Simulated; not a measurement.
# TaN: interstitial F

Aim: put interstitial F into a supercell of TaN (P-6m2 host), relax it, and see where its spin, its levels and any extra charge sit.

Method: DFT PBE, scalar-relativistic, plane waves, PAW.

### Step 1. Starting point

The structure is hexagonal, space group P-6m2 (No. 187). The conventional cell has a = 2.938 Å, b = 2.938 Å, c = 2.883 Å, α = 90.00°, β = 90.00°, γ = 120.00°. Ta (site symmetry -6m2) is surrounded by 6 N at 2.23 Å. N (site symmetry -6m2) is surrounded by 6 Ta at 2.23 Å.

As a file:

```
Ta N
1.0
     8.81400    0.00000    0.00000
    -4.40700    7.63315    0.00000
     0.00000    0.00000    8.64900
Ta N
27 27
Direct
  0.11111 0.22222 0.16667
  0.11111 0.22222 0.50000
  0.11111 0.22222 0.83333
  0.11111 0.55556 0.16667
  0.11111 0.55556 0.50000
  0.11111 0.55556 0.83333
  0.11111 0.88889 0.16667
  0.11111 0.88889 0.50000
  0.11111 0.88889 0.83333
  0.44444 0.22222 0.16667
  0.44444 0.22222 0.50000
  0.44444 0.22222 0.83333
  0.44444 0.55556 0.16667
  0.44444 0.55556 0.50000
  0.44444 0.55556 0.83333
  0.44444 0.88889 0.16667
  0.44444 0.88889 0.50000
  0.44444 0.88889 0.83333
  0.77778 0.22222 0.16667
  0.77778 0.22222 0.50000
  0.77778 0.22222 0.83333
  0.77778 0.55556 0.16667
  0.77778 0.55556 0.50000
  0.77778 0.55556 0.83333
  0.77778 0.88889 0.16667
  0.77778 0.88889 0.50000
  0.77778 0.88889 0.83333
  0.00000 0.00000 0.00000
  0.00000 0.00000 0.33333
  0.00000 0.00000 0.66667
  0.00000 0.33333 0.00000
  0.00000 0.33333 0.33333
  0.00000 0.33333 0.66667
  0.00000 0.66667 0.00000
  0.00000 0.66667 0.33333
  0.00000 0.66667 0.66667
  0.33333 0.00000 0.00000
  0.33333 0.00000 0.33333
  0.33333 0.00000 0.66667
  0.33333 0.33333 0.00000
  0.33333 0.33333 0.33333
  0.33333 0.33333 0.66667
  0.33333 0.66667 0.00000
  0.33333 0.66667 0.33333
  0.33333 0.66667 0.66667
  0.66667 0.00000 0.00000
  0.66667 0.00000 0.33333
  0.66667 0.00000 0.66667
  0.66667 0.33333 0.00000
  0.66667 0.33333 0.33333
  0.66667 0.33333 0.66667
  0.66667 0.66667 0.00000
  0.66667 0.66667 0.33333
  0.66667 0.66667 0.66667
```

The runs take a perfect supercell of 54 atoms; the defect goes to fractional position (0.583, 0.750, 0.833).

### Step 2. The perfect supercell

input.yaml

```yaml
crystal:
  lattice:
    - [8.814, 0.0, 0.0]
    - [-4.407, 7.633148, 0.0]
    - [0.0, 0.0, 8.649]
  atoms:
    - { symbol: Ta, position: [0.111111, 0.222222, 0.166667] }
    - { symbol: Ta, position: [0.111111, 0.222222, 0.5] }
    - { symbol: Ta, position: [0.111111, 0.222222, 0.833333] }
    - { symbol: Ta, position: [0.111111, 0.555556, 0.166667] }
    - { symbol: Ta, position: [0.111111, 0.555556, 0.5] }
    - { symbol: Ta, position: [0.111111, 0.555556, 0.833333] }
    - { symbol: Ta, position: [0.111111, 0.888889, 0.166667] }
    - { symbol: Ta, position: [0.111111, 0.888889, 0.5] }
    - { symbol: Ta, position: [0.111111, 0.888889, 0.833333] }
    - { symbol: Ta, position: [0.444444, 0.222222, 0.166667] }
    - { symbol: Ta, position: [0.444444, 0.222222, 0.5] }
    - { symbol: Ta, position: [0.444444, 0.222222, 0.833333] }
    - { symbol: Ta, position: [0.444444, 0.555556, 0.166667] }
    - { symbol: Ta, position: [0.444444, 0.555556, 0.5] }
    - { symbol: Ta, position: [0.444444, 0.555556, 0.833333] }
    - { symbol: Ta, position: [0.444444, 0.888889, 0.166667] }
    - { symbol: Ta, position: [0.444444, 0.888889, 0.5] }
    - { symbol: Ta, position: [0.444444, 0.888889, 0.833333] }
    - { symbol: Ta, position: [0.777778, 0.222222, 0.166667] }
    - { symbol: Ta, position: [0.777778, 0.222222, 0.5] }
    - { symbol: Ta, position: [0.777778, 0.222222, 0.833333] }
    - { symbol: Ta, position: [0.777778, 0.555556, 0.166667] }
    - { symbol: Ta, position: [0.777778, 0.555556, 0.5] }
    - { symbol: Ta, position: [0.777778, 0.555556, 0.833333] }
    - { symbol: Ta, position: [0.777778, 0.888889, 0.166667] }
    - { symbol: Ta, position: [0.777778, 0.888889, 0.5] }
    - { symbol: Ta, position: [0.777778, 0.888889, 0.833333] }
    - { symbol: "N", position: [0.0, 0.0, 0.0] }
    - { symbol: "N", position: [0.0, 0.0, 0.333333] }
    - { symbol: "N", position: [0.0, 0.0, 0.666667] }
    - { symbol: "N", position: [0.0, 0.333333, 0.0] }
    - { symbol: "N", position: [0.0, 0.333333, 0.333333] }
    - { symbol: "N", position: [0.0, 0.333333, 0.666667] }
    - { symbol: "N", position: [0.0, 0.666667, 0.0] }
    - { symbol: "N", position: [0.0, 0.666667, 0.333333] }
    - { symbol: "N", position: [0.0, 0.666667, 0.666667] }
    - { symbol: "N", position: [0.333333, 0.0, 0.0] }
    - { symbol: "N", position: [0.333333, 0.0, 0.333333] }
    - { symbol: "N", position: [0.333333, 0.0, 0.666667] }
    - { symbol: "N", position: [0.333333, 0.333333, 0.0] }
    - { symbol: "N", position: [0.333333, 0.333333, 0.333333] }
    - { symbol: "N", position: [0.333333, 0.333333, 0.666667] }
    - { symbol: "N", position: [0.333333, 0.666667, 0.0] }
    - { symbol: "N", position: [0.333333, 0.666667, 0.333333] }
    - { symbol: "N", position: [0.333333, 0.666667, 0.666667] }
    - { symbol: "N", position: [0.666667, 0.0, 0.0] }
    - { symbol: "N", position: [0.666667, 0.0, 0.333333] }
    - { symbol: "N", position: [0.666667, 0.0, 0.666667] }
    - { symbol: "N", position: [0.666667, 0.333333, 0.0] }
    - { symbol: "N", position: [0.666667, 0.333333, 0.333333] }
    - { symbol: "N", position: [0.666667, 0.333333, 0.666667] }
    - { symbol: "N", position: [0.666667, 0.666667, 0.0] }
    - { symbol: "N", position: [0.666667, 0.666667, 0.333333] }
    - { symbol: "N", position: [0.666667, 0.666667, 0.666667] }
basis:
  ecutwfc: 420
  fft_grid_basis: typed
kpoints:
  mp_grid: { grid: [3, 3, 2] }
hamiltonian:
  xc: pbe
  pseudopotentials: { kind: paw }
scf:
  occupations: { method: gaussian, width: 0.05 }
output:
  forces: true
  stress: false
  eigenvalues: true
  bader: false
  write_density: true
  volumetric_format: npy
```

The run is started by

```console
dft run input.yaml --threads 8 --pin off --max-ram 16384MiB --backend cpu --events-out ev --progress --plain --runs-dir out
```

What it wrote (excerpt; [...] marks lines left out):

```text
Warning: the atoms were moved onto the symmetric positions of the space group found under crystal.symmetry.tolerance 1.0e-5 (fractional; no operation is sought that the atoms, as they stand in a round, miss by more than twice it, and no atom is moved by as much as it), and the run uses [...]
Warning: RAYON_NUM_THREADS=8 ignored (pool sized by the plan → 8); use --threads N
[...]
Pseudopotentials: kind: paw
Pseudopotential: Ta, paw, valence charge 13, recommended cutoff 420 eV (normal), Ta.paw
Pseudopotential: N, paw, valence charge 5, recommended cutoff 420 eV (normal), N.paw
Functional definition: PBE
[...]
Crystal: 54 atoms, lattice volume = 581.892 Å³
Basis set: ecut = 420 eV, 11435 PW (Γ), exchange–correlation on 120×120×120 points (8 copies of the dense FFT grid, shifted against one another)
Bands: 297, of which v1, the nominal top of the filled ones, is band 243 counted from 1 (242 counted from 0)
Symmetry: 324 space group operations
Space group: P-6m2 (ITA 187), of the structure as read, at distance tolerance 8.3e-5 Å
k-points: 6 of 18 (time reversal used)
[...]
SCF iter   1: F=—  HF=-278600.173235 eV  |F-HF|=—  |Δ(HF+E_count)|=         —  Δρ=7.98e-3  dr2=1.67e-1  ethr=1.77e-3  ⟨swp⟩=5.8  Hψ=6586  notcnv=0  defer=113
[...]
SCF iter   7: F=-278600.208777 eV  HF=-278600.208777 eV  |F-HF|=5.24e-9  |Δ(HF+E_count)|=   9.88e-8  Δρ=1.58e-6  dr2=1.33e-8  ethr=2.06e-11  ⟨swp⟩=10.7  Hψ=7015  notcnv=0
[...]
SCF converged after 7 iterations
Free energy (F): -278600.208777 eV
[...]
E sigma→0 (E₀):  -278600.206210 eV
Entropy (-TS):   -0.005134 eV (-0.095 meV/atom)
Fermi energy:    20.457756 eV
[...]
--- Forces (eV/Å), atoms counted from 1 ---
  atom   1  Ta    -0.00000000    -0.00000000    -0.00000000
  atom   2  Ta    -0.00000000    -0.00000000     0.00000000
  atom   3  Ta    -0.00000000    -0.00000000    -0.00000000
  atom   4  Ta     0.00000000    -0.00000000    -0.00000000
  atom   5  Ta     0.00000000    -0.00000000    -0.00000000
  atom   6  Ta     0.00000000    -0.00000000    -0.00000000
  atom   7  Ta     0.00000000    -0.00000000    -0.00000000
  atom   8  Ta     0.00000000    -0.00000000    -0.00000000
[...]
--- Band table (eV; the first three rows and the last of 6) ---
[...]
```

Run time: 18 s. Hardware: 8 threads of AMD EPYC 7R43 (Zen 3), shared host; peak memory 4.4 GiB.

### Step 3. Relaxing the defect cell

Atoms within 3.2 Å of the site are nudged at random by about 0.03 Å, and the nearest get small starting moments, so that symmetry and spin can break.

Changes to input.yaml since step 2:

```diff
@@ -20,6 +20,6 @@
     - { symbol: Ta, position: [0.444444, 0.555556, 0.5] }
-    - { symbol: Ta, position: [0.444444, 0.555556, 0.833333] }
+    - { symbol: Ta, position: [0.4481307943, 0.5569699906, 0.8305867938], spin: 0.5 }
     - { symbol: Ta, position: [0.444444, 0.888889, 0.166667] }
     - { symbol: Ta, position: [0.444444, 0.888889, 0.5] }
-    - { symbol: Ta, position: [0.444444, 0.888889, 0.833333] }
+    - { symbol: Ta, position: [0.4480215365, 0.8899568896, 0.8332075275] }
     - { symbol: Ta, position: [0.777778, 0.222222, 0.166667] }
@@ -29,6 +29,6 @@
     - { symbol: Ta, position: [0.777778, 0.555556, 0.5] }
-    - { symbol: Ta, position: [0.777778, 0.555556, 0.833333] }
+    - { symbol: Ta, position: [0.7808691466, 0.5519260432, 0.8326968483] }
     - { symbol: Ta, position: [0.777778, 0.888889, 0.166667] }
     - { symbol: Ta, position: [0.777778, 0.888889, 0.5] }
-    - { symbol: Ta, position: [0.777778, 0.888889, 0.833333] }
+    - { symbol: Ta, position: [0.7807818919, 0.8963774732, 0.8246959913], spin: 0.5 }
     - { symbol: "N", position: [0.0, 0.0, 0.0] }
@@ -48,8 +48,8 @@
     - { symbol: "N", position: [0.333333, 0.333333, 0.666667] }
-    - { symbol: "N", position: [0.333333, 0.666667, 0.0] }
+    - { symbol: "N", position: [0.336189264, 0.6636972525, -0.0037981959] }
     - { symbol: "N", position: [0.333333, 0.666667, 0.333333] }
-    - { symbol: "N", position: [0.333333, 0.666667, 0.666667] }
-    - { symbol: "N", position: [0.666667, 0.0, 0.0] }
+    - { symbol: "N", position: [0.3268551062, 0.6603016099, 0.6670957746] }
+    - { symbol: "N", position: [0.6631159138, -0.0025946617, 0.0048218058] }
     - { symbol: "N", position: [0.666667, 0.0, 0.333333] }
-    - { symbol: "N", position: [0.666667, 0.0, 0.666667] }
+    - { symbol: "N", position: [0.6621289514, -0.0039095888, 0.6669582421] }
     - { symbol: "N", position: [0.666667, 0.333333, 0.0] }
@@ -57,5 +57,8 @@
     - { symbol: "N", position: [0.666667, 0.333333, 0.666667] }
-    - { symbol: "N", position: [0.666667, 0.666667, 0.0] }
+    - { symbol: "N", position: [0.6636315705, 0.6697683327, 0.0028184808], spin: 0.5 }
     - { symbol: "N", position: [0.666667, 0.666667, 0.333333] }
-    - { symbol: "N", position: [0.666667, 0.666667, 0.666667] }
+    - { symbol: "N", position: [0.6676504782, 0.6700231158, 0.6644461896], spin: 0.5 }
+    - { symbol: F, position: [0.5853513636, 0.7491221299, 0.8341281976], spin: 0.5 }
+magnetization:
+  spin_polarized: true
 basis:
@@ -73,5 +76,10 @@
   stress: false
-  eigenvalues: true
+  eigenvalues: false
   bader: false
-  write_density: true
+  write_density: false
   volumetric_format: npy
+  populations: true
+relax:
+  adjacent_minimum: "off"
+  max_steps: 30
+  f_tol: 0.05
```

The run is started by

```console
dft run input.yaml --threads 8 --pin off --max-ram 16384MiB --backend cpu --events-out ev --progress --plain --runs-dir out
```

What it wrote:

```text
settings of this run that can trade accuracy for cost: output.eigenvalues: false. Do not mix this run's numbers with those of runs without the same settings; the input reference describes each key
Warning: RAYON_NUM_THREADS=8 ignored (pool sized by the plan → 8); use --threads N
Engine: dft, x86_64-unknown-linux-gnu
[... 3 set-up lines as earlier in the session ...]
Pseudopotential: F, paw, valence charge 7, recommended cutoff 420 eV (normal), F.paw
[... 1 set-up line as earlier in the session ...]
  parameter kappa = 0.804
  parameter beta = 0.06672455060314922
  exchange = pbe_x(kappa = kappa, mu = beta*pi^2/3)
  correlation = pbe_c(beta = beta)
Crystal: 55 atoms, lattice volume = 581.892 Å³
Basis set: ecut = 420 eV, 11435 PW (Γ), exchange–correlation on 120×120×120 points (8 copies of the dense FFT grid, shifted against one another)
Bands: 303, of which v1, the nominal top of the filled ones, is band 247 counted from 1 (246 counted from 0)
Symmetry: 1 space group operations
Space group: P1 (ITA 1), of the structure as read, at distance tolerance 8.3e-5 Å
Magnetic group: BNS 1.1 (UNI 1), of the structure as read, at distance tolerance 8.3e-5 Å
k-points: 10 of 18 (time reversal used)
Non-local potential: Ta, projectors of the file, l = 0: 3, l = 1: 2, l = 2: 2, l = 3: 1
Non-local potential: N, projectors of the file, l = 0: 2, l = 1: 2, l = 2: 1
Non-local potential: F, projectors of the file, l = 0: 2, l = 1: 2, l = 2: 1
PAW form: soft (Blöchl's): semilocal exchange-correlation on the pseudo side does not see the compensation charge
PAW one-centre angular grid: Ta, 590 points (default); XC on 64 Gauss nodes
PAW one-centre angular grid: N, 110 points (default); XC on 64 Gauss nodes
PAW one-centre angular grid: F, 110 points (default); XC on 64 Gauss nodes
Initial density: superposition of atomic densities (chi_scale 0.1, normalization cell, long waves kept (reshape's long-wave potential 0.56 eV rms))
Starting moments: Σ|m| = 2.5 μB on 5 of 55 sites
Initial wavefunctions: pseudopotential atomic-orbital guess
Functional: x = pbe(κ = 0.804, μ = 0.2195149727645171), c = pbe(β = 0.06672455060314922)
SCF iter   1: F=—  HF=-279420.279531 eV  |F-HF|=—  |Δ(HF+E_count)|=         —  Δρ=6.11e-2 (↑6.11e-2 ↓4.96e-2)  dr2=2.21e2  dr2_m=3.58e-1  M=0.529 μB ∫|m|=0.820 μB  β_m=0.30  ethr=3.10e-3  ⟨swp⟩=5.5  Hψ=22606  notcnv=0  defer=215
Mixer restart at iter 1: flushing history
preconditioner: auto → Kerker (q_TF=auto, 2.654 Å⁻¹)  [metal: Δε(μ)=0.046 eV  Ē_g=9.935 eV  σ=0.050 eV  W_gap=0.49  n_scr=198 (ndim 8)  ℏωp=25.6 eV  f_vac=0.000  D(μ)=6.96/eV (n_scr^D=28)]
spin=Collinear: Kerker preconditioning applied to the charge; magnetization (m = ρ↑ − ρ↓) channel mixes plain (no charge-response kernel on spin).
SCF iter   2: F=—  HF=-279402.878273 eV  |F-HF|=—  |Δ(HF+E_count)|=    1.74e1  Δρ=3.49e-2 (↑3.49e-2 ↓2.69e-2)  dr2=1.09e2  dr2_m=2.67e-1  M=0.142 μB ∫|m|=0.570 μB  β_m=0.50  ethr=3.10e-3  ⟨swp⟩=3.8  Hψ=14012  notcnv=0  defer=922
SCF iter   3: F=—  HF=-279393.276783 eV  |F-HF|=—  |Δ(HF+E_count)|=    9.60e0  Δρ=1.35e-2 (↑1.35e-2 ↓1.32e-2)  dr2=1.88e1  dr2_m=3.93e-2  M=0.016 μB ∫|m|=0.186 μB  β_m=0.58  ethr=3.10e-3  ⟨swp⟩=5.1  Hψ=13152  notcnv=0  defer=948
SCF iter   4: F=—  HF=-279392.470384 eV  |F-HF|=—  |Δ(HF+E_count)|=   8.06e-1  Δρ=5.52e-3 (↑5.18e-3 ↓5.52e-3)  dr2=1.20e0  dr2_m=3.01e-3  M=-0.035 μB ∫|m|=0.071 μB  β_m=0.73  ethr=3.10e-3  ⟨swp⟩=5.7  Hψ=11023  notcnv=0  defer=968
SCF iter   5: F=—  HF=-279392.810117 eV  |F-HF|=—  |Δ(HF+E_count)|=   3.40e-1  Δρ=2.19e-3 (↑2.19e-3 ↓2.18e-3)  dr2=2.02e-1  dr2_m=2.76e-4  M=-0.019 μB ∫|m|=0.035 μB  β_m=0.83  ethr=2.43e-4  ⟨swp⟩=3.5  Hψ=11674  notcnv=0  defer=974
SCF iter   6: F=—  HF=-279392.751717 eV  |F-HF|=—  |Δ(HF+E_count)|=         —  Δρ=6.71e-4 (↑6.43e-4 ↓6.71e-4)  dr2=2.37e-2  dr2_m=1.86e-5  M=-0.004 μB ∫|m|=0.011 μB  β_m=0.83  ethr=4.10e-5  ⟨swp⟩=3.5  Hψ=11028  notcnv=0  defer=972
[... 127 lines left out ...]
    - { symbol: N, position: [0.00017937340762736234, -0.0009038883828672681, 0.33320686076412204] }
    - { symbol: N, position: [0.0036794629011655845, 0.0010444844672738802, 0.6640166661182025] }
    - { symbol: N, position: [2.6908512924112005e-5, 0.33334129954230957, 0.00032105066736265713] }
    - { symbol: N, position: [0.0010587445198046719, 0.3322461038324278, 0.3331269126425713] }
    - { symbol: N, position: [7.339419869661912e-5, 0.3333726224946821, 0.6659553267706756] }
    - { symbol: N, position: [-1.4918799969620977e-5, 0.6649800634825598, 0.00033161431661023715] }
    - { symbol: N, position: [0.0010680372043149755, 0.6671013900317259, 0.3331498158346625] }
    - { symbol: N, position: [9.063188153468626e-6, 0.6650183503209282, 0.6659623022828259] }
    - { symbol: N, position: [0.3323276313909182, 0.001124919914206543, 0.0023154548805375866] }
    - { symbol: N, position: [0.3341849247329348, -0.0008812559406789003, 0.33311326190382745] }
    - { symbol: N, position: [0.3322388010826847, 0.0010676956379801828, 0.66401518004564] }
    - { symbol: N, position: [0.33222737888462117, 0.3295581090086594, 0.00244396383262114] }
    - { symbol: N, position: [0.3341852281971577, 0.333072205439739, 0.33312252827621575] }
    - { symbol: N, position: [0.3321051514083744, 0.32946605802371326, 0.6638987622155843] }
    - { symbol: N, position: [0.32358706445508256, 0.661012980609637, 0.0050268736651179645] }
    - { symbol: N, position: [0.334396263851029, 0.6665025644927335, 0.3331746666142162] }
    - { symbol: N, position: [0.3236994000033753, 0.6610116857247301, 0.661275346855455] }
    - { symbol: N, position: [0.6724806392154014, 0.009805108851086684, 0.0050092551878368275] }
    - { symbol: N, position: [0.6667383436224297, -0.0011128968548725882, 0.3331389908414456] }
    - { symbol: N, position: [0.6722995580279298, 0.009617074701632014, 0.6613002564696439] }
    - { symbol: N, position: [0.6682028992796927, 0.33331097344271576, 0.0002543022335740914] }
    - { symbol: N, position: [0.6662179449013679, 0.3322531856897968, 0.3331503392983694] }
    - { symbol: N, position: [0.6682076209244134, 0.3332841805936927, 0.6660095613027083] }
    - { symbol: N, position: [0.672280141530226, 0.6609230674045159, 0.005185705648663766] }
    - { symbol: N, position: [0.6669442538263309, 0.6663219766119661, 0.33313790566872925] }
    - { symbol: N, position: [0.6721248105154511, 0.6608231183205562, 0.6612490812496568] }
    - { symbol: F, position: [0.5560879961716583, 0.7771768337986148, 0.8334127895322372] }
--- Löwdin populations: 55 sites ---
  site symbol       q [e]    m [muB]
     0     Ta     12.2370     0.0000
     1     Ta     12.2370    -0.0000
     2     Ta     12.2794     0.0000
     3     Ta     12.2362     0.0000
     4     Ta     12.2363     0.0000
     5     Ta     12.2044    -0.0000
     6     Ta     12.2371    -0.0000
     7     Ta     12.2371    -0.0000
     8     Ta     12.2797    -0.0000
     9     Ta     12.2369    -0.0000
    10     Ta     12.2371     0.0000
    11     Ta     12.2793    -0.0000
    12     Ta     12.2431    -0.0000
    13     Ta     12.2430    -0.0000
    14     Ta     12.0773     0.0000
    15     Ta     12.2431     0.0000
    16     Ta     12.2428     0.0000
    17     Ta     12.0773     0.0000
    18     Ta     12.2362     0.0000
    19     Ta     12.2363    -0.0000
    20     Ta     12.2044    -0.0000
    21     Ta     12.2360    -0.0000
    22     Ta     12.2361    -0.0000
    23     Ta     12.2047    -0.0000
    24     Ta     12.2430    -0.0000
    25     Ta     12.2432    -0.0000
    26     Ta     12.0773    -0.0000
    27      N      5.6640     0.0000
    28      N      5.6778     0.0000
    29      N      5.6640     0.0000
    30      N      5.6788    -0.0000
    31      N      5.6851    -0.0000
    32      N      5.6789    -0.0000
    33      N      5.6788     0.0000
    34      N      5.6850    -0.0000
    35      N      5.6788     0.0000
    36      N      5.6641    -0.0000
    37      N      5.6777    -0.0000
    38      N      5.6641    -0.0000
    39      N      5.6641     0.0000
    40      N      5.6778    -0.0000
    41      N      5.6640     0.0000
    42      N      5.7079     0.0000
    43      N      5.6829    -0.0000
    44      N      5.7081     0.0000
    45      N      5.7080     0.0000
    46      N      5.6829    -0.0000
    47      N      5.7081     0.0000
    48      N      5.6788     0.0000
    49      N      5.6850    -0.0000
    50      N      5.6788     0.0000
    51      N      5.7079     0.0000
    52      N      5.6829    -0.0000
    53      N      5.7080     0.0000
    54      F      7.2295     0.0000
  spilling = 0.004760 (of n_electrons = 493.000000)
settings of this run that can trade accuracy for cost: output.eigenvalues: false. Do not mix this run's numbers with those of runs without the same settings; the input reference describes each key
```

Run time: 10 min. Hardware: 8 threads of AMD EPYC 7R43 (Zen 3), shared host; peak memory 7.2 GiB.

```tsv
step	energy from step 1 (eV)	largest force component (eV/Å)
1	0.000	33.596
2	-8.850	7.844
3	-10.817	2.012
4	-11.107	0.043
5	-11.107	0.043
```

(Continued in part 2 of 2.)
